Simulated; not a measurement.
# BeP2O6: checks on the settings of a gradient run, part 2 of 2

Aim: follow the field gradients at the nuclei of BeP2O6 through further changes. The cell is a COD entry. Its positions were relaxed in an earlier run. Planned: a check of algorithm with beta with ndim; a check of dr2_threshold with ecutwfc.

DFT, PBE, plane-wave PAW, default files, scalar-relativistic, as far as a step names no other. Earlier steps stand in the parts before.

**3. Settings changed: scf.convergence.dr2_threshold = 1e-05, basis.ecutwfc = 400 eV**

input.yaml reads:

```yaml
crystal:
  lattice:
    - [4.984, -5.04, 0.0]
    - [4.984, 5.04, 0.0]
    - [0.0, 0.0, 8.692]
  atoms:
    - { symbol: Be, position: [0.8237957878, 0.364549093, 0.9830945685] }
    - { symbol: Be, position: [0.1762042122, 0.635450907, 0.4830945685] }
    - { symbol: Be, position: [0.364549093, 0.8237957878, 0.0169054315] }
    - { symbol: Be, position: [0.635450907, 0.1762042122, 0.5169054315] }
    - { symbol: P, position: [0.1066533502, 0.3411496613, 0.2393800889] }
    - { symbol: P, position: [0.8933466498, 0.6588503387, 0.7393800889] }
    - { symbol: P, position: [0.3411496613, 0.1066533502, 0.7606199111] }
    - { symbol: P, position: [0.6588503387, 0.8933466498, 0.2606199111] }
    - { symbol: P, position: [0.9286914572, 0.0713085428, 0.75] }
    - { symbol: P, position: [0.0713085428, 0.9286914572, 0.25] }
    - { symbol: P, position: [0.4022490961, 0.4022490961, 0.0] }
    - { symbol: P, position: [0.5977509039, 0.5977509039, 0.5] }
    - { symbol: O, position: [0.1494574874, 0.4607168313, 0.3744792844] }
    - { symbol: O, position: [0.8505425126, 0.5392831687, 0.8744792844] }
    - { symbol: O, position: [0.4607168313, 0.1494574874, 0.6255207156] }
    - { symbol: O, position: [0.5392831687, 0.8505425126, 0.1255207156] }
    - { symbol: O, position: [0.9439553188, 0.3939057458, 0.1397502504] }
    - { symbol: O, position: [0.0560446812, 0.6060942542, 0.6397502504] }
    - { symbol: O, position: [0.3939057458, 0.9439553188, 0.8602497496] }
    - { symbol: O, position: [0.6060942542, 0.0560446812, 0.3602497496] }
    - { symbol: O, position: [0.0830639873, 0.138206541, 0.3142995517] }
    - { symbol: O, position: [0.9169360127, 0.861793459, 0.8142995517] }
    - { symbol: O, position: [0.138206541, 0.0830639873, 0.6857004483] }
    - { symbol: O, position: [0.861793459, 0.9169360127, 0.1857004483] }
    - { symbol: O, position: [0.296774668, 0.3091851247, 0.1438970212] }
    - { symbol: O, position: [0.703225332, 0.6908148753, 0.6438970212] }
    - { symbol: O, position: [0.3091851247, 0.296774668, 0.8561029788] }
    - { symbol: O, position: [0.6908148753, 0.703225332, 0.3561029788] }
    - { symbol: O, position: [0.9016072881, 0.1852637471, 0.8919106176] }
    - { symbol: O, position: [0.0983927119, 0.8147362529, 0.3919106176] }
    - { symbol: O, position: [0.1852637471, 0.9016072881, 0.1080893824] }
    - { symbol: O, position: [0.8147362529, 0.0983927119, 0.6080893824] }
    - { symbol: O, position: [0.3442819753, 0.6022279279, 0.9782630026] }
    - { symbol: O, position: [0.6557180247, 0.3977720721, 0.4782630026] }
    - { symbol: O, position: [0.6022279279, 0.3442819753, 0.0217369974] }
    - { symbol: O, position: [0.3977720721, 0.6557180247, 0.5217369974] }
kpoints:
  mp_grid: { grid: [3, 3, 3] }
scf:
  occupations: { method: fermi_dirac, width: 0.02 }
  convergence: { dr2_threshold: 1.0e-05 }
hamiltonian:
  xc: pbe
  pseudopotentials: { kind: paw }
output:
  forces: true
  stress: true
  populations: true
  efg:
    quadrupole_moments_barn: { Be: 0.05288, O: -0.02558 }
    contact_densities: true
basis:
  ecutwfc: "400 eV"
```

On the command line:

```
> dft run input.yaml --threads 1 --pin off --max-ram 3072MiB --backend cpu --events-out ev --progress --plain --runs-dir out
```

Output:

```text
Warning: basis.ecutwfc = 400 eV is below the records' recommended 420 eV, and the density's cutoff is lower with it unless basis.ecutrho_ratio is high enough to keep the records' density cutoff: compare with a run at a higher cutoff
Warning: scf.convergence.dr2_threshold = 1e-5 eV is looser than this run's default, which is 1e-7 eV or tighter. The error in the forces grows as the threshold's square root, so leave the key out unless less accurate forces are enough
Warning: output.stress: scf.convergence.dr2_threshold = 1e-5 eV is looser than the 3.6e-9 eV advised for a printed stress (1e-10 eV for each atom of the cell: 36). What an SCF threshold leaves in a stress goes as its square root, and in the free energy as the threshold itself, and one threshold admits the most on a small cell: of the crystals measured, under no hybrid functional and no lock of the moments, on runs that ended without the residual-converged pass, on stresses that held no estimate of that error, the worst erred by over 100 MPa in a component at 1e-7 eV an atom and by under 5 at 1e-10. Set scf.convergence.dr2_threshold to 3.6e-9 eV or tighter. The threshold is an SCF's pass mark: one that does not reach it within its budget of iterations ends unconverged, or closes short of it on a stop that the run arms, and scf.convergence.dr2_threshold's page says what that costs each kind of run
Warning: RAYON_NUM_THREADS=1 ignored (pool sized by the plan → 1); use --threads N
Engine: dft, x86_64-unknown-linux-gnu
Pseudopotentials: kind: paw
Pseudopotential: Be, paw, valence charge 2, recommended cutoff 420 eV (normal), Be.paw
Pseudopotential: P, paw, valence charge 5, recommended cutoff 420 eV (normal), P.paw
Pseudopotential: O, paw, valence charge 6, recommended cutoff 420 eV (normal), O.paw
Functional definition: PBE
  parameter kappa = 0.804
  parameter beta = 0.06672455060314922
  exchange = pbe_x(kappa = kappa, mu = beta*pi^2/3)
  correlation = pbe_c(beta = beta)
Crystal: 36 atoms, lattice volume = 436.675 Å³
Basis set: ecut = 400 eV, 7981 PW (Γ), exchange–correlation on 96×96×120 points (8 copies of the dense FFT grid, shifted against one another)
Bands: 132, of which v1, the nominal top of the filled ones, is band 96 counted from 1 (95 counted from 0)
Symmetry: 4 space group operations
Space group: C2221 (ITA 20), of the structure as read, at distance tolerance 7.6e-5 Å
k-points: 8 of 27 (time reversal used)
Non-local potential: Be, projectors of the file, l = 0: 2, l = 1: 2, l = 2: 1
Non-local potential: P, projectors of the file, l = 0: 2, l = 1: 2, l = 2: 2
Non-local potential: O, projectors of the file, l = 0: 2, l = 1: 2, l = 2: 1
PAW form: soft (Blöchl's): semilocal exchange-correlation on the pseudo side does not see the compensation charge
PAW one-centre angular grid: Be, 110 points (default); XC on 64 Gauss nodes
PAW one-centre angular grid: P, 110 points (default); XC on 64 Gauss nodes
PAW one-centre angular grid: O, 110 points (default); XC on 64 Gauss nodes
Initial density: superposition of atomic densities (neutral atoms: chi_scale 0, normalization atom), corrected by the library's trained network
Initial wavefunctions: pseudopotential atomic-orbital guess
Functional: x = pbe(κ = 0.804, μ = 0.2195149727645171), c = pbe(β = 0.06672455060314922)
SCF iter   1: F=—  HF=-20057.469105 eV  |F-HF|=—  |Δ(HF+E_count)|=         —  Δρ=2.44e-3  dr2=1.69e-2  ethr=1.77e-3  ⟨swp⟩=7.8  Hψ=5594  notcnv=0  defer=175
preconditioner: auto → Resta (q_TF=auto, 2.379 Å⁻¹)  ε∞=3.1  [insulator: Δε(μ)=6.011 eV  Ē_g=17.188 eV  σ=0.020 eV  W_gap=1.00  n_scr=98 (ndim 8)  ℏωp=24.6 eV  f_vac=0.168  D(μ)=0.00/eV (n_scr^D=0)  ε∞_Penn≈3.1]
SCF iter   2: F=—  HF=-20057.475642 eV  |F-HF|=—  |Δ(HF+E_count)|=   6.54e-3  Δρ=1.25e-3  dr2=2.94e-3  ethr=8.79e-6  ⟨swp⟩=3.8  Hψ=2563  notcnv=0  defer=241
SCF iter   3: F=—  HF=-20057.477168 eV  |F-HF|=—  |Δ(HF+E_count)|=   1.53e-3  Δρ=5.78e-4  dr2=8.05e-4  ethr=1.53e-6  ⟨swp⟩=2.2  Hψ=1382  notcnv=0  defer=241
SCF iter   4: F=—  HF=-20057.477998 eV  |F-HF|=—  |Δ(HF+E_count)|=   8.31e-4  Δρ=8.34e-5  dr2=3.00e-5  ethr=4.19e-7  ⟨swp⟩=2.0  Hψ=1423  notcnv=0  defer=241
iter 5 did not close the SCF: its close was put off for the readings that it lacked (scf_convergence_deferred on its scf_iter line)
SCF iter   5: F=-20057.478011 eV  HF=-20057.478013 eV  |F-HF|=1.34e-6  |Δ(HF+E_count)|=   1.43e-5  Δρ=4.93e-5  dr2=8.59e-6  ethr=1.56e-8  ⟨swp⟩=2.0  Hψ=1580  notcnv=0  defer=241
SCF iter   6: F=-20057.478014 eV  HF=-20057.478015 eV  |F-HF|=5.59e-7  |Δ(HF+E_count)|=   1.82e-6  Δρ=2.14e-5  dr2=1.65e-6  ethr=4.47e-9  ⟨swp⟩=13.9  Hψ=6661  notcnv=0
SCF 1 converged in 6 iterations: F = -20057.478014 eV  dr2 = 1.65e-6
SCF converged after 6 iterations
Free energy (F): -20057.478014 eV
Harris-Foulkes:  -20057.478015 eV  (|F-HF|=5.59e-7)
Internal energy: -20057.478014 eV  (E = F + TS)
E sigma→0 (E₀):  -20057.478014 eV
Fermi energy:    5.291729 eV
--- Per-component energies (eV) ---
[... 14 lines left out ...]
--- Forces (eV/Å), atoms counted from 1 ---
  atom   1  Be     0.00058290    -0.00746080    -0.00255004
  atom   2  Be    -0.00058290     0.00746080    -0.00255004
  atom   3  Be     0.00058290     0.00746080     0.00255004
  atom   4  Be    -0.00058290    -0.00746080     0.00255004
  atom   5  P     -0.00559348    -0.01204017     0.00773006
  atom   6  P      0.00559348     0.01204017     0.00773006
  atom   7  P     -0.00559348     0.01204017    -0.00773006
  atom   8  P      0.00559348    -0.01204017    -0.00773006
  atom   9  P      0.00000000    -0.01282811     0.00000000
  atom  10  P      0.00000000     0.01282811     0.00000000
  atom  11  P      0.00506104     0.00000000     0.00000000
  atom  12  P     -0.00506104     0.00000000     0.00000000
  atom  13  O      0.00182596     0.00311634     0.00065494
  atom  14  O     -0.00182596    -0.00311634     0.00065494
  atom  15  O      0.00182596    -0.00311634    -0.00065494
  atom  16  O     -0.00182596     0.00311634    -0.00065494
  atom  17  O     -0.00189953     0.00100259    -0.00102899
  atom  18  O      0.00189953    -0.00100259    -0.00102899
  atom  19  O     -0.00189953    -0.00100259     0.00102899
  atom  20  O      0.00189953     0.00100259     0.00102899
  atom  21  O      0.00498250     0.00532044    -0.00572659
  atom  22  O     -0.00498250    -0.00532044    -0.00572659
  atom  23  O      0.00498250    -0.00532044     0.00572659
  atom  24  O     -0.00498250     0.00532044     0.00572659
  atom  25  O      0.00499069    -0.00312577    -0.00924511
  atom  26  O     -0.00499069     0.00312577    -0.00924511
  atom  27  O      0.00499069     0.00312577     0.00924511
  atom  28  O     -0.00499069    -0.00312577     0.00924511
  atom  29  O      0.00267543     0.00659895     0.00626948
  atom  30  O     -0.00267543    -0.00659895     0.00626948
  atom  31  O      0.00267543    -0.00659895    -0.00626948
  atom  32  O     -0.00267543     0.00659895    -0.00626948
  atom  33  O     -0.00545124    -0.00334100     0.00135438
  atom  34  O      0.00545124     0.00334100     0.00135438
  atom  35  O     -0.00545124     0.00334100    -0.00135438
  atom  36  O      0.00545124    -0.00334100    -0.00135438
  max |Σ_I F_I| component: 3.47e-18 eV/Å
--- Stress (GPa, compression-positive) ---
        7.528509       0.000000       0.000000
        0.000000       4.214591       0.000000
        0.000000       0.000000       3.292918
  P = ⅓ Tr σ = 5.0120 GPa (50.120 kbar)
--- PAW observables at the nuclei: V_zz in 10²¹ V/m², potentials from the cell's mean, atoms counted from 1 ---
  atom   1  Be V_zz =    +0.077806   η = 0.3597   by run symmetry: allowed   C_q = +0.0995 MHz
            electrostatic potential = -239.768771 V   contact ρ = 238.417845 e/Å³
  atom   2  Be V_zz =    +0.077806   η = 0.3597   by run symmetry: allowed   C_q = +0.0995 MHz
            electrostatic potential = -239.768771 V   contact ρ = 238.417845 e/Å³
  atom   3  Be V_zz =    +0.077806   η = 0.3597   by run symmetry: allowed   C_q = +0.0995 MHz
            electrostatic potential = -239.768771 V   contact ρ = 238.417845 e/Å³
  atom   4  Be V_zz =    +0.077806   η = 0.3597   by run symmetry: allowed   C_q = +0.0995 MHz
            electrostatic potential = -239.768771 V   contact ρ = 238.417845 e/Å³
  atom   5  P  V_zz =    -5.963750   η = 0.5493   by run symmetry: allowed
            electrostatic potential = -1486.444838 V   contact ρ = 16006.256182 e/Å³
  atom   6  P  V_zz =    -5.963750   η = 0.5493   by run symmetry: allowed
            electrostatic potential = -1486.444838 V   contact ρ = 16006.256182 e/Å³
  atom   7  P  V_zz =    -5.963750   η = 0.5493   by run symmetry: allowed
            electrostatic potential = -1486.444838 V   contact ρ = 16006.256182 e/Å³
  atom   8  P  V_zz =    -5.963750   η = 0.5493   by run symmetry: allowed
            electrostatic potential = -1486.444838 V   contact ρ = 16006.256182 e/Å³
  atom   9  P  V_zz =    -5.124994   η = 0.7744   by run symmetry: allowed
            electrostatic potential = -1486.480139 V   contact ρ = 16006.343469 e/Å³
  atom  10  P  V_zz =    -5.124994   η = 0.7744   by run symmetry: allowed
            electrostatic potential = -1486.480139 V   contact ρ = 16006.343469 e/Å³
  atom  11  P  V_zz =    -5.777263   η = 0.6500   by run symmetry: allowed
            electrostatic potential = -1486.294812 V   contact ρ = 16006.330879 e/Å³
  atom  12  P  V_zz =    -5.777263   η = 0.6500   by run symmetry: allowed
            electrostatic potential = -1486.294812 V   contact ρ = 16006.330879 e/Å³
  atom  13  O  V_zz =   +10.276781   η = 0.1184   by run symmetry: allowed   C_q = -6.3564 MHz
            electrostatic potential = -618.960450 V   contact ρ = 2154.481904 e/Å³
  atom  14  O  V_zz =   +10.276781   η = 0.1184   by run symmetry: allowed   C_q = -6.3564 MHz
            electrostatic potential = -618.960450 V   contact ρ = 2154.481904 e/Å³
  atom  15  O  V_zz =   +10.276781   η = 0.1184   by run symmetry: allowed   C_q = -6.3564 MHz
            electrostatic potential = -618.960450 V   contact ρ = 2154.481904 e/Å³
  atom  16  O  V_zz =   +10.276781   η = 0.1184   by run symmetry: allowed   C_q = -6.3564 MHz
            electrostatic potential = -618.960450 V   contact ρ = 2154.481904 e/Å³
  atom  17  O  V_zz =   +10.074790   η = 0.0426   by run symmetry: allowed   C_q = -6.2315 MHz
            electrostatic potential = -618.723522 V   contact ρ = 2155.173715 e/Å³
  atom  18  O  V_zz =   +10.074790   η = 0.0426   by run symmetry: allowed   C_q = -6.2315 MHz
            electrostatic potential = -618.723522 V   contact ρ = 2155.173715 e/Å³
  atom  19  O  V_zz =   +10.074790   η = 0.0426   by run symmetry: allowed   C_q = -6.2315 MHz
            electrostatic potential = -618.723522 V   contact ρ = 2155.173715 e/Å³
  atom  20  O  V_zz =   +10.074790   η = 0.0426   by run symmetry: allowed   C_q = -6.2315 MHz
            electrostatic potential = -618.723522 V   contact ρ = 2155.173715 e/Å³
  atom  21  O  V_zz =   +13.180114   η = 0.3715   by run symmetry: allowed   C_q = -8.1522 MHz
            electrostatic potential = -617.388524 V   contact ρ = 2155.081226 e/Å³
  atom  22  O  V_zz =   +13.180114   η = 0.3715   by run symmetry: allowed   C_q = -8.1522 MHz
            electrostatic potential = -617.388524 V   contact ρ = 2155.081226 e/Å³
  atom  23  O  V_zz =   +13.180114   η = 0.3715   by run symmetry: allowed   C_q = -8.1522 MHz
            electrostatic potential = -617.388524 V   contact ρ = 2155.081226 e/Å³
  atom  24  O  V_zz =   +13.180114   η = 0.3715   by run symmetry: allowed   C_q = -8.1522 MHz
            electrostatic potential = -617.388524 V   contact ρ = 2155.081226 e/Å³
  atom  25  O  V_zz =   +13.884287   η = 0.2992   by run symmetry: allowed   C_q = -8.5877 MHz
            electrostatic potential = -617.285416 V   contact ρ = 2154.801603 e/Å³
  atom  26  O  V_zz =   +13.884287   η = 0.2992   by run symmetry: allowed   C_q = -8.5877 MHz
            electrostatic potential = -617.285416 V   contact ρ = 2154.801603 e/Å³
  atom  27  O  V_zz =   +13.884287   η = 0.2992   by run symmetry: allowed   C_q = -8.5877 MHz
            electrostatic potential = -617.285416 V   contact ρ = 2154.801603 e/Å³
  atom  28  O  V_zz =   +13.884287   η = 0.2992   by run symmetry: allowed   C_q = -8.5877 MHz
            electrostatic potential = -617.285416 V   contact ρ = 2154.801603 e/Å³
  atom  29  O  V_zz =   +10.217444   η = 0.1620   by run symmetry: allowed   C_q = -6.3197 MHz
            electrostatic potential = -618.783857 V   contact ρ = 2154.935645 e/Å³
  atom  30  O  V_zz =   +10.217444   η = 0.1620   by run symmetry: allowed   C_q = -6.3197 MHz
            electrostatic potential = -618.783857 V   contact ρ = 2154.935645 e/Å³
  atom  31  O  V_zz =   +10.217444   η = 0.1620   by run symmetry: allowed   C_q = -6.3197 MHz
            electrostatic potential = -618.783857 V   contact ρ = 2154.935645 e/Å³
  atom  32  O  V_zz =   +10.217444   η = 0.1620   by run symmetry: allowed   C_q = -6.3197 MHz
            electrostatic potential = -618.783857 V   contact ρ = 2154.935645 e/Å³
  atom  33  O  V_zz =   +10.359066   η = 0.0365   by run symmetry: allowed   C_q = -6.4073 MHz
            electrostatic potential = -618.746349 V   contact ρ = 2155.003414 e/Å³
  atom  34  O  V_zz =   +10.359066   η = 0.0365   by run symmetry: allowed   C_q = -6.4073 MHz
            electrostatic potential = -618.746349 V   contact ρ = 2155.003414 e/Å³
  atom  35  O  V_zz =   +10.359066   η = 0.0365   by run symmetry: allowed   C_q = -6.4073 MHz
            electrostatic potential = -618.746349 V   contact ρ = 2155.003414 e/Å³
  atom  36  O  V_zz =   +10.359066   η = 0.0365   by run symmetry: allowed   C_q = -6.4073 MHz
            electrostatic potential = -618.746349 V   contact ρ = 2155.003414 e/Å³
--- Band table (eV; the first three rows and the last of 8) ---
[... 4 lines left out ...]
--- Löwdin populations: 36 sites ---
  site symbol       q [e]
     0     Be      0.4038
     1     Be      0.4038
     2     Be      0.4038
     3     Be      0.4038
     4      P      2.7643
     5      P      2.7643
     6      P      2.7643
     7      P      2.7643
     8      P      2.7678
     9      P      2.7678
    10      P      2.7708
    11      P      2.7708
    12      O      6.9309
    13      O      6.9309
    14      O      6.9309
    15      O      6.9309
    16      O      6.9128
    17      O      6.9128
    18      O      6.9128
    19      O      6.9128
    20      O      6.7292
    21      O      6.7292
    22      O      6.7292
    23      O      6.7292
    24      O      6.7407
    25      O      6.7407
    26      O      6.7407
    27      O      6.7407
    28      O      6.9204
    29      O      6.9204
    30      O      6.9204
    31      O      6.9204
    32      O      6.9141
    33      O      6.9141
    34      O      6.9141
    35      O      6.9141
  spilling = 0.019053 (of n_electrons = 192.000000)
```

Run time: 44 s. Hardware: 1 thread of an x86-64 CPU, shared host; peak memory 0.87 GiB.

State: gap on the mesh 6.02 eV, largest force 0.015 eV/Å, pressure 5.0 GPa.

What changed since step 1 (V_zz in 10²¹ V/m²):

| site | atoms | V_zz, PBE relaxed | V_zz, new settings | η, PBE relaxed | η, new settings |
| --- | --- | --- | --- | --- | --- |
| Be | 1, 2, 3, … | 0.077 | 0.078 | 0.36 | 0.36 |
| P5 | 5, 6, 7, … | -5.96 | -5.96 | 0.55 | 0.55 |
| P9 | 9, 10 | -5.12 | -5.12 | 0.77 | 0.77 |
| P11 | 11, 12 | -5.78 | -5.78 | 0.65 | 0.65 |
| O13 | 13, 14, 15, … | 10.29 | 10.28 | 0.12 | 0.12 |
| O17 | 17, 18, 19, … | 10.09 | 10.07 | 0.04 | 0.04 |
| O21 | 21, 22, 23, … | 13.21 | 13.18 | 0.37 | 0.37 |
| O25 | 25, 26, 27, … | 13.91 | 13.88 | 0.30 | 0.30 |
| O29 | 29, 30, 31, … | 10.24 | 10.22 | 0.16 | 0.16 |
| O33 | 33, 34, 35, … | 10.38 | 10.36 | 0.04 | 0.04 |

The sizes of the gradients above 0.15 moved by 0.2 % in the median, 0.2 % at the site that moves most (small gradients counted from 0.15; O21, 13.212 to 13.180). The free energy moved by +5.4 meV/atom. 

**4. Results**

What follows sums up all 2 parts.

| quantity | value |
| --- | --- |
| state (step 1) | gap on the mesh 6.02 eV, largest force 0.014 eV/Å, pressure 5.0 GPa |
| V_zz by site, step 1 (10²¹ V/m²) | O25 13.91, P5 -5.96, Be 0.077 (the largest of each element) |
| largest C_Q in size, step 1 | 8.61 MHz, ¹⁷O at O25 |
| step 2 (scf.mixing.algorithm = msr1, scf.mixing.beta = 0.7, scf.mixing.ndim = 8) against step 1 | less than 0.1 % at any site |
| step 3 (scf.convergence.dr2_threshold = 1e-05, basis.ecutwfc = 400 eV) against step 1 | 0.2 % in the median, 0.2 % at the site that moves most (small gradients counted from 0.15; O21, 13.212 to 13.180); coarse settings |

**Reading.** The largest gradient sits at O25 (2 P at 1.60 Å, angle 138°). At this cell the PBE pressure is 5 GPa (principal stresses up to 8 GPa in size), so with PBE the cell would grow if it were relaxed.

These are semilocal Kohn-Sham gaps, which aren't the measured quantity. Such gaps usually fall short of the measured ones.
